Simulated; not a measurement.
# Li3Pt: single points about a listed cell

A set of self-consistent runs on Li3Pt under random distortions, further strains and shifts, distortions that keep the symmetry, other functionals, to map its energy surface near the listed cell.

Computed with an electronic-structure code (DFT PBEsol, scalar-relativistic, plane waves, PAW, unless a step's input says otherwise).

## 1. Starting point

The structure is cubic, space group Fm-3m (No. 225). Conventional cell: a = 6.015 Å, b = 6.015 Å, c = 6.015 Å, α = 90.00°, β = 90.00°, γ = 90.00°. Li (site symmetry -43m) is surrounded by 4 Li at 2.60 Å and 4 Pt at 2.60 Å. Li (site symmetry m-3m) is surrounded by 8 Li at 2.60 Å. Around Pt (site symmetry m-3m) lie 8 Li at 2.60 Å.

Coordinates:

```cif
data_structure
_symmetry_space_group_name_H-M 'P 1'
_symmetry_Int_Tables_number 1
_cell_length_a 4.2531
_cell_length_b 4.2531
_cell_length_c 4.2531
_cell_angle_alpha 60.000
_cell_angle_beta 60.000
_cell_angle_gamma 60.000
_cell_volume 54.40
loop_
_atom_site_label
_atom_site_type_symbol
_atom_site_fract_x
_atom_site_fract_y
_atom_site_fract_z
_atom_site_occupancy
Li1 Li 0.25000 0.25000 0.25000 1
Li2 Li 0.75000 0.75000 0.75000 1
Li3 Li 0.50000 0.50000 0.50000 1
Pt1 Pt 0.00000 0.00000 0.00000 1
```

The structure comes from the Materials Project (structure only).

## 2. A distortion that keeps the symmetry

The change: strain xx, yy, zz, yz, xz, xy = +1.0, +1.0, +1.0, +0.0, +0.0, +0.0 %.

File input.yaml:

```yaml
crystal:
  lattice:
    - [0.0, 3.0360668013, 3.0360668013]
    - [3.0360668013, 0.0, 3.0360668013]
    - [3.0360668013, 3.0360668013, 0.0]
  atoms:
    - { symbol: Li, position: [0.25, 0.25, 0.25] }
    - { symbol: Li, position: [0.75, 0.75, 0.75] }
    - { symbol: Li, position: [0.5, 0.5, 0.5] }
    - { symbol: Pt, position: [0.0, 0.0, 0.0] }
basis:
  ecutwfc: 420
kpoints:
  mp_grid: { grid: [12, 12, 12] }
hamiltonian:
  xc: pbesol
scf:
  occupations: { method: gaussian, width: 0.1 }
output:
  forces: true
  stress: true
  eigenvalues: true
  populations: true
```

The log of the run, cut to the lines that bear on the results:

```text
Warning: RAYON_NUM_THREADS=1 ignored (pool sized by the plan → 1); use --threads N
[...]
Pseudopotentials: kind: paw
Pseudopotential: Li, paw, valence charge 3, recommended cutoff 420 eV (normal), Li.paw
Pseudopotential: Pt, paw, valence charge 18, recommended cutoff 420 eV (normal), Pt.paw
Functional definition: PBEsol
[...]
Crystal: 4 atoms, lattice volume = 55.971 Å³
Basis set: ecut = 420 eV, 1067 PW (Γ), exchange–correlation on 60×60×60 points (8 copies of the dense FFT grid, shifted against one another)
Bands: 18, of which v1, the nominal top of the filled ones, is band 14 counted from 1 (13 counted from 0)
Symmetry: 48 space group operations
Space group: Fm-3m (ITA 225), of the structure as read, at distance tolerance 3.8e-5 Å
k-points: 72 of 1728
[...]
SCF iter   1: F=—  HF=-12994.215994 eV  |F-HF|=—  |Δ(HF+E_count)|=         —  Δρ=2.14e-3  dr2=1.19e-3  ethr=1.77e-3  ⟨swp⟩=3.7  Hψ=5229  notcnv=0
[...]
SCF iter   6: F=-12994.214420 eV  HF=-12994.214420 eV  |F-HF|=6.04e-9  |Δ(HF+E_count)|=   6.74e-7  Δρ=6.26e-6  dr2=2.66e-8  ethr=3.70e-10  ⟨swp⟩=4.0  Hψ=5160  notcnv=0
[...]
SCF converged after 6 iterations
Free energy (F): -12994.214420 eV
[...]
E sigma→0 (E₀):  -12994.210779 eV
Entropy (-TS):   -0.007283 eV (-1.821 meV/atom)
Fermi energy:    7.445101 eV
[...]
--- Forces (eV/Å), atoms counted from 1 ---
  atom   1  Li    -0.00000000    -0.00000000    -0.00000000
  atom   2  Li     0.00000000     0.00000000     0.00000000
  atom   3  Li     0.00000000    -0.00000000    -0.00000000
  atom   4  Pt    -0.00000000     0.00000000     0.00000000
[...]
--- Stress (GPa, compression-positive) ---
       -1.549434      -0.000000       0.000000
        0.000000      -1.549434       0.000000
        0.000000       0.000000      -1.549434
  P = ⅓ Tr σ = -1.5494 GPa (-15.494 kbar)
--- Band table (eV; the first three rows and the last of 72) ---
  k-point 0: bands = ["-89.8929", "-44.0958", "-44.0958", "-44.0958", "-37.8335", "-37.0933", "-37.0720", "2.0085", "4.7690", "4.7690", "4.7690", "5.4252", "5.4252", "12.3575", "12.3575", "12.3575", "14.9588", "14.9588"]
[...]
--- Löwdin populations: 4 sites ---
  site symbol       q [e]
     0     Li      2.6782
     1     Li      2.6782
     2     Li      2.6086
     3     Pt     18.7538
  spilling = 0.010417 (of n_electrons = 27.000000)
```

It took 4.9 s on 1 thread of an x86-64 CPU, shared host; peak memory 0.38 GiB.

By site:

| atom | Löwdin electrons |
| --- | --- |
| Li1 | 2.68 |
| Li2 | 2.68 |
| Li3 | 2.61 |
| Pt4 | 18.75 |

The Löwdin counts miss 0.28 of the 27 electrons, which the atomic orbitals do not span, so they are no charges.

## 3. A distortion of lower symmetry

Against the listed cell: strain xx, yy, zz, yz, xz, xy = +0.7, +0.7, +0.7, -2.0, +2.0, -2.0 %; atoms moved by 0.25 Å root mean square, at most 0.35 Å.

File input.yaml:

```yaml
crystal:
  lattice:
    - [0.0, 2.9684001613, 2.9684001613]
    - [3.0886964101, -0.1202962488, 3.0886964101]
    - [2.9684001613, 2.9684001613, 0.0]
  atoms:
    - { symbol: Li, position: [0.2839369095, 0.1481892716, 0.2839369095] }
    - { symbol: Li, position: [0.7160630905, 0.8518107284, 0.7160630905] }
    - { symbol: Li, position: [0.5, 0.5, 0.5] }
    - { symbol: Pt, position: [0.0, 0.0, 0.0] }
basis:
  ecutwfc: 420
kpoints:
  mp_grid: { grid: [12, 10, 12] }
hamiltonian:
  xc: pbesol
scf:
  occupations: { method: gaussian, width: 0.1 }
output:
  forces: true
  stress: true
  eigenvalues: true
```

The log of the run, cut to the lines that bear on the results:

```text
Warning: crystal.symmetry: narrowed to the stabiliser of the k-point mesh — unitary ops 12 → 4; excluded 8 operations that carry a point of the 12×10×12 mesh (shift [0, 0, 0]) off the mesh (the run samples exactly the mesh kpoints.mp_grid names, as under crystal.symmetry.detect: false, [...]
Warning: RAYON_NUM_THREADS=1 ignored (pool sized by the plan → 1); use --threads N
[...]
Pseudopotentials: kind: paw
Pseudopotential: Li, paw, valence charge 3, recommended cutoff 420 eV (normal), Li.paw
Pseudopotential: Pt, paw, valence charge 18, recommended cutoff 420 eV (normal), Pt.paw
Functional definition: PBEsol
[...]
Crystal: 4 atoms, lattice volume = 55.491 Å³
Basis set: ecut = 420 eV, 1051 PW (Γ), exchange–correlation on 60×60×60 points (8 copies of the dense FFT grid, shifted against one another)
Bands: 18, of which v1, the nominal top of the filled ones, is band 14 counted from 1 (13 counted from 0)
Symmetry: 4 space group operations
k-points: 398 of 1440
[...]
SCF iter   1: F=—  HF=-12993.746725 eV  |F-HF|=—  |Δ(HF+E_count)|=         —  Δρ=2.53e-3  dr2=1.40e-3  ethr=1.77e-3  ⟨swp⟩=3.8  Hψ=28912  notcnv=0
[...]
SCF iter   7: F=-12993.745186 eV  HF=-12993.745186 eV  |F-HF|=2.37e-9  |Δ(HF+E_count)|=   1.88e-8  Δρ=2.95e-6  dr2=6.35e-9  ethr=3.70e-10  ⟨swp⟩=4.5  Hψ=21422  notcnv=0
[...]
SCF converged after 7 iterations
Free energy (F): -12993.745186 eV
[...]
E sigma→0 (E₀):  -12993.741714 eV
Entropy (-TS):   -0.006943 eV (-1.736 meV/atom)
Fermi energy:    7.565797 eV
[...]
--- Forces (eV/Å), atoms counted from 1 ---
  atom   1  Li     0.69212392    -0.69187929     0.69212392
  atom   2  Li    -0.69212392     0.69187929    -0.69212392
  atom   3  Li    -0.00000000     0.00000000     0.00000000
  atom   4  Pt     0.00000000     0.00000000     0.00000000
[...]
--- Stress (GPa, compression-positive) ---
        1.750651       0.322556      -0.276717
        0.322556       1.789525       0.322556
       -0.276717       0.322556       1.750651
  P = ⅓ Tr σ = 1.7636 GPa (17.636 kbar)
--- Band table (eV; the first three rows and the last of 398) ---
  k-point 0: bands = ["-89.8593", "-44.1142", "-44.1138", "-43.9827", "-37.8123", "-37.0762", "-37.0279", "2.1023", "4.5539", "4.5542", "5.0299", "5.4971", "5.4977", "11.0419", "12.7836", "12.7841", "14.8309", "15.4247"]
[...]
```

Run time: 16 s. Hardware: 1 thread of an x86-64 CPU, shared host; peak memory 0.61 GiB.

## 4. A change within the space group

The change: strain xx, yy, zz, yz, xz, xy = +1.9, +1.9, +1.9, +0.0, +0.0, +0.0 %.

File input.yaml:

```yaml
crystal:
  lattice:
    - [0.0, 3.065419086, 3.065419086]
    - [3.065419086, 0.0, 3.065419086]
    - [3.065419086, 3.065419086, 0.0]
  atoms:
    - { symbol: Li, position: [0.25, 0.25, 0.25] }
    - { symbol: Li, position: [0.75, 0.75, 0.75] }
    - { symbol: Li, position: [0.5, 0.5, 0.5] }
    - { symbol: Pt, position: [0.0, 0.0, 0.0] }
basis:
  ecutwfc: 420
kpoints:
  mp_grid: { grid: [12, 12, 12] }
hamiltonian:
  xc: pbesol
scf:
  occupations: { method: gaussian, width: 0.1 }
output:
  forces: true
  stress: true
  eigenvalues: true
```

The log of the run, cut to the lines that bear on the results:

```text
Warning: RAYON_NUM_THREADS=1 ignored (pool sized by the plan → 1); use --threads N
[...]
Pseudopotentials: kind: paw
Pseudopotential: Li, paw, valence charge 3, recommended cutoff 420 eV (normal), Li.paw
Pseudopotential: Pt, paw, valence charge 18, recommended cutoff 420 eV (normal), Pt.paw
Functional definition: PBEsol
[...]
Crystal: 4 atoms, lattice volume = 57.610 Å³
Basis set: ecut = 420 eV, 1139 PW (Γ), exchange–correlation on 60×60×60 points (8 copies of the dense FFT grid, shifted against one another)
Bands: 18, of which v1, the nominal top of the filled ones, is band 14 counted from 1 (13 counted from 0)
Symmetry: 48 space group operations
Space group: Fm-3m (ITA 225), of the structure as read, at distance tolerance 3.9e-5 Å
k-points: 72 of 1728
[...]
SCF iter   1: F=—  HF=-12994.194152 eV  |F-HF|=—  |Δ(HF+E_count)|=         —  Δρ=2.25e-3  dr2=1.82e-3  ethr=1.77e-3  ⟨swp⟩=3.6  Hψ=5226  notcnv=0
[...]
SCF converged after 6 iterations
Free energy (F): -12994.192451 eV
[...]
E sigma→0 (E₀):  -12994.188731 eV
Entropy (-TS):   -0.007440 eV (-1.860 meV/atom)
Fermi energy:    7.141426 eV
[...]
--- Forces (eV/Å), atoms counted from 1 ---
  atom   1  Li    -0.00000000     0.00000000     0.00000000
  atom   2  Li    -0.00000000     0.00000000    -0.00000000
  atom   3  Li     0.00000000    -0.00000000     0.00000000
  atom   4  Pt    -0.00000000     0.00000000     0.00000000
[...]
--- Stress (GPa, compression-positive) ---
       -2.714861      -0.000000       0.000000
       -0.000000      -2.714861      -0.000000
        0.000000       0.000000      -2.714861
  P = ⅓ Tr σ = -2.7149 GPa (-27.149 kbar)
--- Band table (eV; the first three rows and the last of 72) ---
  k-point 0: bands = ["-90.1491", "-44.3506", "-44.3506", "-44.3506", "-38.1931", "-37.4430", "-37.4238", "1.7892", "4.5507", "4.5507", "4.5507", "5.1793", "5.1793", "11.9903", "11.9903", "11.9903", "14.5015", "14.5015"]
[...]
```

It took 3 s on 1 thread of an x86-64 CPU, shared host; peak memory 0.4 GiB.

## 5. A change within the space group

Against the listed cell: strain xx, yy, zz, yz, xz, xy = -3.9, -3.9, -3.9, +0.0, +0.0, +0.0 %.

input.yaml, as its differences from that of step 4:

```diff
@@ -2,5 +2,5 @@
   lattice:
-    - [0.0, 3.065419086, 3.065419086]
-    - [3.065419086, 0.0, 3.065419086]
-    - [3.065419086, 3.065419086, 0.0]
+    - [0.0, 2.8901775255, 2.8901775255]
+    - [2.8901775255, 0.0, 2.8901775255]
+    - [2.8901775255, 2.8901775255, 0.0]
   atoms:
```

The log of the run, cut to the lines that bear on the results:

```text
Warning: RAYON_NUM_THREADS=1 ignored (pool sized by the plan → 1); use --threads N
[...]
Pseudopotentials: kind: paw
Pseudopotential: Li, paw, valence charge 3, recommended cutoff 420 eV (normal), Li.paw
Pseudopotential: Pt, paw, valence charge 18, recommended cutoff 420 eV (normal), Pt.paw
Functional definition: PBEsol
[...]
Crystal: 4 atoms, lattice volume = 48.284 Å³
Basis set: ecut = 420 eV, 941 PW (Γ), exchange–correlation on 60×60×60 points (8 copies of the dense FFT grid, shifted against one another)
Bands: 18, of which v1, the nominal top of the filled ones, is band 14 counted from 1 (13 counted from 0)
Symmetry: 48 space group operations
Space group: Fm-3m (ITA 225), of the structure as read, at distance tolerance 3.6e-5 Å
k-points: 72 of 1728
[...]
SCF iter   1: F=—  HF=-12994.107851 eV  |F-HF|=—  |Δ(HF+E_count)|=         —  Δρ=2.32e-3  dr2=1.62e-3  ethr=1.77e-3  ⟨swp⟩=4.3  Hψ=5269  notcnv=0
[...]
SCF converged after 6 iterations
Free energy (F): -12994.106152 eV
[...]
E sigma→0 (E₀):  -12994.102981 eV
Entropy (-TS):   -0.006343 eV (-1.586 meV/atom)
Fermi energy:    9.157126 eV
[...]
--- Forces (eV/Å), atoms counted from 1 ---
  atom   1  Li     0.00000000    -0.00000000     0.00000000
  atom   2  Li    -0.00000000     0.00000000     0.00000000
  atom   3  Li     0.00000000     0.00000000     0.00000000
  atom   4  Pt    -0.00000000     0.00000000    -0.00000000
[...]
--- Stress (GPa, compression-positive) ---
        7.105895       0.000000      -0.000000
        0.000000       7.105895      -0.000000
       -0.000000      -0.000000       7.105895
  P = ⅓ Tr σ = 7.1059 GPa (71.059 kbar)
--- Band table (eV; the first three rows and the last of 72) ---
  k-point 0: bands = ["-88.4435", "-42.6575", "-42.6575", "-42.6575", "-35.8792", "-35.2035", "-35.1687", "3.2835", "5.9926", "5.9926", "5.9926", "6.8100", "6.8100", "14.3842", "14.3842", "14.3842", "17.5077", "17.5077"]
[...]
```

It took 2.8 s on 1 thread of an x86-64 CPU, shared host; peak memory 0.39 GiB.

(Part 1 of 2 ends here.)
